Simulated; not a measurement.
# SrSO4: single points about a listed cell

How do energy, forces, pressure and gap of SrSO4 change under moves of single atoms, random distortions, further strains and shifts, distortions that keep the symmetry, other functionals? Each case is one self-consistent run.

Program: an electronic-structure code. Level of theory: DFT PBE, scalar-relativistic, plane waves, PAW. These are calculated values, not measurements.

## Step 1: The starting structure

The structure is cubic, space group F-43m (No. 216). Conventional cell: a = 7.223 Å, b = 7.223 Å, c = 7.223 Å, α = 90.00°, β = 90.00°, γ = 90.00°. Around Sr (site symmetry -43m) lie 12 O at 3.01 Å. S (site symmetry -43m) has 4 O at 1.49 Å as nearest neighbours. O (site symmetry 3m) is surrounded by 1 S at 1.49 Å.

As a file:

```cif
data_structure
_symmetry_space_group_name_H-M 'F-43m'
_symmetry_Int_Tables_number 216
_cell_length_a 7.2232
_cell_length_b 7.2232
_cell_length_c 7.2232
_cell_angle_alpha 90.000
_cell_angle_beta 90.000
_cell_angle_gamma 90.000
_cell_volume 376.86
loop_
_atom_site_label
_atom_site_type_symbol
_atom_site_symmetry_multiplicity
_atom_site_Wyckoff_symbol
_atom_site_fract_x
_atom_site_fract_y
_atom_site_fract_z
_atom_site_occupancy
Sr1 Sr 4 b 0.50000 0.00000 0.00000 1
S1 S 4 a 0.00000 0.00000 0.00000 1
O1 O 16 e 0.38106 0.11894 0.38106 1
```

The structure comes from the Materials Project (structure only).

## Step 2: A distortion of lower symmetry

What differs from the listed cell: strain xx, yy, zz, yz, xz, xy = -0.8, +2.5, -5.1, -1.4, -4.0, -1.6 %; atoms moved by 0.03 Å root mean square, at most 0.05 Å.

input.yaml reads:

```yaml
crystal:
  lattice:
    - [-0.2004064632, 3.6514498211, 3.3756336093]
    - [3.4394140767, -0.1065776668, 3.2818048128]
    - [3.5275004642, 3.6457074121, -0.1946640542]
  atoms:
    - { symbol: Sr, position: [0.5012556838, 0.4972574315, 0.5008126642] }
    - { symbol: S, position: [0.0013415189, 0.0029751538, 0.0046392463] }
    - { symbol: O, position: [0.875996885, 0.8836998891, 0.8821105561] }
    - { symbol: O, position: [0.3561063242, 0.883712349, 0.8715016201] }
    - { symbol: O, position: [0.8852975287, 0.3527019951, 0.8782535163] }
    - { symbol: O, position: [0.8800034439, 0.8796545659, 0.3626782437] }
basis:
  ecutwfc: 420
kpoints:
  mp_grid: { grid: [6, 6, 6] }
hamiltonian:
  xc: pbe
scf:
  occupations: { method: gaussian, width: 0.02 }
output:
  forces: true
  stress: true
  eigenvalues: true
  populations: true
```

Output, shortened:

```text
Warning: RAYON_NUM_THREADS=1 ignored (pool sized by the plan → 1); use --threads N
[...]
Pseudopotentials: kind: paw
Pseudopotential: Sr, paw, valence charge 10, recommended cutoff 420 eV (normal), Sr.paw
Pseudopotential: S, paw, valence charge 6, recommended cutoff 420 eV (normal), S.paw
Pseudopotential: O, paw, valence charge 6, recommended cutoff 420 eV (normal), O.paw
Functional definition: PBE
[...]
Crystal: 6 atoms, lattice volume = 90.706 Å³
Basis set: ecut = 420 eV, 1773 PW (Γ), exchange–correlation on 72×64×72 points (8 copies of the dense FFT grid, shifted against one another)
Bands: 26, of which v1, the nominal top of the filled ones, is band 20 counted from 1 (19 counted from 0)
Symmetry: 1 space group operations
Space group: P1 (ITA 1), of the structure as read, at distance tolerance 4.5e-5 Å
k-points: 112 of 216 (time reversal used)
[...]
SCF iter   1: F=—  HF=-6717.605612 eV  |F-HF|=—  |Δ(HF+E_count)|=         —  Δρ=2.60e-3  dr2=8.55e-3  ethr=1.77e-3  ⟨swp⟩=7.4  Hψ=17804  notcnv=0
[...]
SCF iter   7: F=-6717.608098 eV  HF=-6717.608098 eV  |F-HF|=9.77e-8  |Δ(HF+E_count)|=   1.20e-6  Δρ=1.10e-5  dr2=6.38e-8  ethr=2.50e-10  ⟨swp⟩=10.0  Hψ=17495  notcnv=0
[...]
SCF converged after 7 iterations
Free energy (F): -6717.608098 eV
[...]
E sigma→0 (E₀):  -6717.608098 eV
Fermi energy:    7.004654 eV
[...]
--- Forces (eV/Å), atoms counted from 1 ---
  atom   1  Sr     0.09523203     0.19284812     0.08312174
  atom   2  S     -1.39488094     1.01676347    -1.12608336
  atom   3  O     -1.49406692    -0.61669658    -2.33351392
  atom   4  O      0.89933908     0.23461520     0.10719866
  atom   5  O      2.37763529    -0.52176749     2.43124652
  atom   6  O     -0.48329395    -0.30580226     0.83807273
[...]
--- Stress (GPa, compression-positive) ---
        5.390183       0.195020       9.633754
        0.195021       2.968926       1.945071
        9.633754       1.945071       8.287666
  P = ⅓ Tr σ = 5.5489 GPa (55.489 kbar)
--- Band table (eV; the first three rows and the last of 112) ---
  k-point 0: bands = ["-29.1002", "-18.4301", "-14.1303", "-13.8230", "-13.5858", "-11.0336", "-11.0100", "-10.9754", "-4.3730", "-1.3842", "-1.2584", "-0.9164", "1.2031", "1.4470", "2.7707", "2.7991", "3.3714", "4.4765", "4.8715", "5.2821", "8.7272", "11.1690", "11.2955", "11.3830", [...]
--- Löwdin populations: 6 sites ---
  site symbol       q [e]
     0     Sr      8.2506
     1      S      3.5646
     2      O      6.8659
     3      O      6.8679
     4      O      6.8484
     5      O      6.8579
  spilling = 0.018619 (of n_electrons = 40.000000)
```

It took 27 s on 1 thread of an Arm CPU, shared host; peak memory 0.44 GiB.

By site:

```
atom  Löwdin electrons
 Sr1              8.25
  S2              3.56
  O3              6.87
  O4              6.87
  O5              6.85
  O6              6.86
```

The Löwdin counts miss 0.74 of the 40 electrons, which the atomic orbitals do not span, so they are no charges.

## Step 3: A single atom displaced

Against the listed cell: atom 4 (O) moved by 0.38 Å.

input.yaml reads:

```yaml
crystal:
  lattice:
    - [0.0, 3.611578, 3.611578]
    - [3.611578, 0.0, 3.611578]
    - [3.611578, 3.611578, 0.0]
  atoms:
    - { symbol: Sr, position: [0.5, 0.5, 0.5] }
    - { symbol: S, position: [0.0, 0.0, 0.0] }
    - { symbol: O, position: [0.881057, 0.881057, 0.881057] }
    - { symbol: O, position: [0.4087453645, 0.8291406355, 0.9329733645] }
    - { symbol: O, position: [0.881057, 0.356829, 0.881057] }
    - { symbol: O, position: [0.881057, 0.881057, 0.356829] }
basis:
  ecutwfc: 420
kpoints:
  mp_grid: { grid: [6, 6, 6] }
hamiltonian:
  xc: pbe
scf:
  occupations: { method: gaussian, width: 0.02 }
output:
  forces: true
  stress: true
  eigenvalues: true
```

Output, shortened:

```text
Warning: RAYON_NUM_THREADS=1 ignored (pool sized by the plan → 1); use --threads N
[...]
Pseudopotentials: kind: paw
Pseudopotential: Sr, paw, valence charge 10, recommended cutoff 420 eV (normal), Sr.paw
Pseudopotential: S, paw, valence charge 6, recommended cutoff 420 eV (normal), S.paw
Pseudopotential: O, paw, valence charge 6, recommended cutoff 420 eV (normal), O.paw
Functional definition: PBE
[...]
Crystal: 6 atoms, lattice volume = 94.215 Å³
Basis set: ecut = 420 eV, 1837 PW (Γ), exchange–correlation on 72×72×72 points (8 copies of the dense FFT grid, shifted against one another)
Bands: 26, of which v1, the nominal top of the filled ones, is band 20 counted from 1 (19 counted from 0)
Symmetry: 2 space group operations
Space group: Cm (ITA 8), of the structure as read, at distance tolerance 4.6e-5 Å
k-points: 68 of 216 (time reversal used)
[...]
SCF iter   1: F=—  HF=-6717.041501 eV  |F-HF|=—  |Δ(HF+E_count)|=         —  Δρ=2.85e-3  dr2=8.36e-3  ethr=1.77e-3  ⟨swp⟩=7.3  Hψ=10730  notcnv=0
[...]
SCF iter   7: F=-6717.045265 eV  HF=-6717.045264 eV  |F-HF|=1.08e-7  |Δ(HF+E_count)|=   1.52e-6  Δρ=1.26e-5  dr2=9.65e-8  ethr=2.50e-10  ⟨swp⟩=6.2  Hψ=10030  notcnv=0
[...]
SCF converged after 7 iterations
Free energy (F): -6717.045265 eV
[...]
E sigma→0 (E₀):  -6717.045265 eV
Fermi energy:    6.426459 eV
[...]
--- Forces (eV/Å), atoms counted from 1 ---
  atom   1  Sr     0.00535001    -0.12755027    -0.00535001
  atom   2  S     -1.02170947     3.90153197     1.02170947
  atom   3  O     -0.54265001     0.57599014     1.04770830
  atom   4  O      2.16210195    -4.53365418    -2.16210195
  atom   5  O     -1.04770830     0.57599014     0.54265001
  atom   6  O      0.44461882    -0.39230574    -0.44461882
[...]
--- Stress (GPa, compression-positive) ---
       -0.374777       4.527999       0.811063
        4.528003      -8.988006      -4.528003
        0.811063      -4.527999      -0.374777
  P = ⅓ Tr σ = -3.2459 GPa (-32.459 kbar)
--- Band table (eV; the first three rows and the last of 68) ---
[... band rows left out ...]
[...]
```

Wall time 13 s (1 thread of an Arm CPU, shared host); peak memory 0.39 GiB.

## Step 4: Random moves and strain, cell strained

Against the listed cell: strain xx, yy, zz, yz, xz, xy = +3.5, +3.0, +0.3, +0.6, -0.3, -0.1 %; atoms moved by 0.10 Å root mean square, at most 0.11 Å.

input.yaml reads:

```yaml
crystal:
  lattice:
    - [-0.0116653969, 3.7423532394, 3.6432515391]
    - [3.7295682533, 0.0196108685, 3.6119752736]
    - [3.7371886828, 3.7186974035, 0.011990439]
  atoms:
    - { symbol: Sr, position: [0.5099277933, 0.5058630881, 0.5019008312] }
    - { symbol: S, position: [0.0133279691, -0.0218450218, 0.0147317876] }
    - { symbol: O, position: [0.8739091549, 0.886529677, 0.8664913448] }
    - { symbol: O, position: [0.3599758239, 0.8639052176, 0.9026860497] }
    - { symbol: O, position: [0.8726728532, 0.3843100623, 0.8702777783] }
    - { symbol: O, position: [0.8701864055, 0.8812369767, 0.3439149774] }
basis:
  ecutwfc: 420
kpoints:
  mp_grid: { grid: [6, 6, 6] }
hamiltonian:
  xc: pbe
scf:
  occupations: { method: gaussian, width: 0.02 }
output:
  forces: true
  stress: true
  eigenvalues: true
  populations: true
```

Output, shortened:

```text
Warning: RAYON_NUM_THREADS=1 ignored (pool sized by the plan → 1); use --threads N
[...]
Pseudopotentials: kind: paw
Pseudopotential: Sr, paw, valence charge 10, recommended cutoff 420 eV (normal), Sr.paw
Pseudopotential: S, paw, valence charge 6, recommended cutoff 420 eV (normal), S.paw
Pseudopotential: O, paw, valence charge 6, recommended cutoff 420 eV (normal), O.paw
Functional definition: PBE
[...]
Crystal: 6 atoms, lattice volume = 100.768 Å³
Basis set: ecut = 420 eV, 1963 PW (Γ), exchange–correlation on 72×72×72 points (8 copies of the dense FFT grid, shifted against one another)
Bands: 26, of which v1, the nominal top of the filled ones, is band 20 counted from 1 (19 counted from 0)
Symmetry: 1 space group operations
Space group: P1 (ITA 1), of the structure as read, at distance tolerance 4.7e-5 Å
k-points: 112 of 216 (time reversal used)
[...]
Free energy (F): -6716.725937 eV
[...]
E sigma→0 (E₀):  -6716.725937 eV
Fermi energy:    5.934911 eV
[...]
--- Forces (eV/Å), atoms counted from 1 ---
  atom   1  Sr    -0.04629713     0.27679445    -0.02987102
  atom   2  S     -1.45155000    -8.57972172     3.13319609
  atom   3  O      1.68558134     2.91400911     2.04765882
  atom   4  O      0.39057697    -0.31349540    -0.36813055
  atom   5  O     -2.89809672     3.38966202    -2.12664853
  atom   6  O      2.31979815     2.31267902    -2.65612899
[...]
--- Stress (GPa, compression-positive) ---
       -4.530167       3.453667      -6.131346
        3.453668      -9.667746      -3.208170
       -6.131345      -3.208169      -2.873655
  P = ⅓ Tr σ = -5.6905 GPa (-56.905 kbar)
--- Band table (eV; the first three rows and the last of 112) ---
[... band rows left out ...]
[...]
--- Löwdin populations: 6 sites ---
  site symbol       q [e]
     0     Sr      8.2539
     1      S      3.7491
     2      O      6.8526
     3      O      6.7880
     4      O      6.8727
     5      O      6.7855
  spilling = 0.017454 (of n_electrons = 40.000000)
```

Wall time 29 s (1 thread of an Arm CPU, shared host); peak memory 0.46 GiB.

Per atom:

| atom | Löwdin electrons |
| --- | --- |
| Sr1 | 8.25 |
| S2 | 3.75 |
| O3 | 6.85 |
| O4 | 6.79 |
| O5 | 6.87 |
| O6 | 6.79 |

The Löwdin counts miss 0.70 of the 40 electrons, which the atomic orbitals do not span, so they are no charges.

Sizes of the forces (eV/Å): Sr1 0.28, S2 9.25, O3 3.94, O4 0.62, O5 4.94, O6 4.22.

## Step 5: A distortion of lower symmetry

Against the listed cell: strain xx, yy, zz, yz, xz, xy = +1.6, +10.6, +1.6, +0.0, +0.0, +0.0 %; atoms moved by 0.10 Å root mean square, at most 0.12 Å.

input.yaml reads:

```yaml
crystal:
  lattice:
    - [0.0, 3.9937190682, 3.6686770482]
    - [3.6686770482, 0.0, 3.6686770482]
    - [3.6686770482, 3.9937190682, 0.0]
  atoms:
    - { symbol: Sr, position: [0.5, 0.5, 0.5] }
    - { symbol: S, position: [0.0, 0.0, 0.0] }
    - { symbol: O, position: [0.896223829, 0.8996805873, 0.8652181159] }
    - { symbol: O, position: [0.3388774678, 0.896223829, 0.8996805873] }
    - { symbol: O, position: [0.8652181159, 0.3388774678, 0.896223829] }
    - { symbol: O, position: [0.8996805873, 0.8652181159, 0.3388774678] }
basis:
  ecutwfc: 420
kpoints:
  mp_grid: { grid: [6, 6, 6] }
hamiltonian:
  xc: pbe
scf:
  occupations: { method: gaussian, width: 0.02 }
output:
  forces: true
  stress: true
  eigenvalues: true
```

Output, shortened:

```text
Warning: RAYON_NUM_THREADS=1 ignored (pool sized by the plan → 1); use --threads N
[...]
Pseudopotentials: kind: paw
Pseudopotential: Sr, paw, valence charge 10, recommended cutoff 420 eV (normal), Sr.paw
Pseudopotential: S, paw, valence charge 6, recommended cutoff 420 eV (normal), S.paw
Pseudopotential: O, paw, valence charge 6, recommended cutoff 420 eV (normal), O.paw
Functional definition: PBE
[...]
Crystal: 6 atoms, lattice volume = 107.504 Å³
Basis set: ecut = 420 eV, 2061 PW (Γ), exchange–correlation on 80×72×80 points (8 copies of the dense FFT grid, shifted against one another)
Bands: 26, of which v1, the nominal top of the filled ones, is band 20 counted from 1 (19 counted from 0)
Symmetry: 4 space group operations
Space group: I-4 (ITA 82), of the structure as read, at distance tolerance 4.8e-5 Å
k-points: 36 of 216 (time reversal used)
[...]
SCF iter   1: F=—  HF=-6717.481794 eV  |F-HF|=—  |Δ(HF+E_count)|=         —  Δρ=2.91e-3  dr2=1.27e-2  ethr=1.77e-3  ⟨swp⟩=7.3  Hψ=5685  notcnv=0
[...]
SCF iter   6: F=-6717.484154 eV  HF=-6717.484154 eV  |F-HF|=3.53e-7  |Δ(HF+E_count)|=   7.74e-6  Δρ=1.40e-5  dr2=9.19e-8  ethr=2.50e-10  ⟨swp⟩=8.5  Hψ=5421  notcnv=0
[...]
SCF converged after 6 iterations
Free energy (F): -6717.484154 eV
[...]
E sigma→0 (E₀):  -6717.484154 eV
Fermi energy:    5.099648 eV
[...]
--- Forces (eV/Å), atoms counted from 1 ---
  atom   1  Sr     0.00000000     0.00000000     0.00000000
  atom   2  S     -0.00000000     0.00000000    -0.00000000
  atom   3  O     -1.45238704     0.60283066    -1.04849725
  atom   4  O     -1.04849725    -0.60283066     1.45238704
  atom   5  O      1.45238704     0.60283066     1.04849725
  atom   6  O      1.04849725    -0.60283066    -1.45238704
[...]
--- Stress (GPa, compression-positive) ---
        1.650191       0.000000       0.000001
        0.000000      -7.960664       0.000000
       -0.000001       0.000000       1.650191
  P = ⅓ Tr σ = -1.5534 GPa (-15.534 kbar)
--- Band table (eV; the first three rows and the last of 36) ---
[... band rows left out ...]
[...]
```

Wall time 7.3 s (1 thread of an Arm CPU, shared host); peak memory 0.35 GiB.

[end of part 1 of 2]
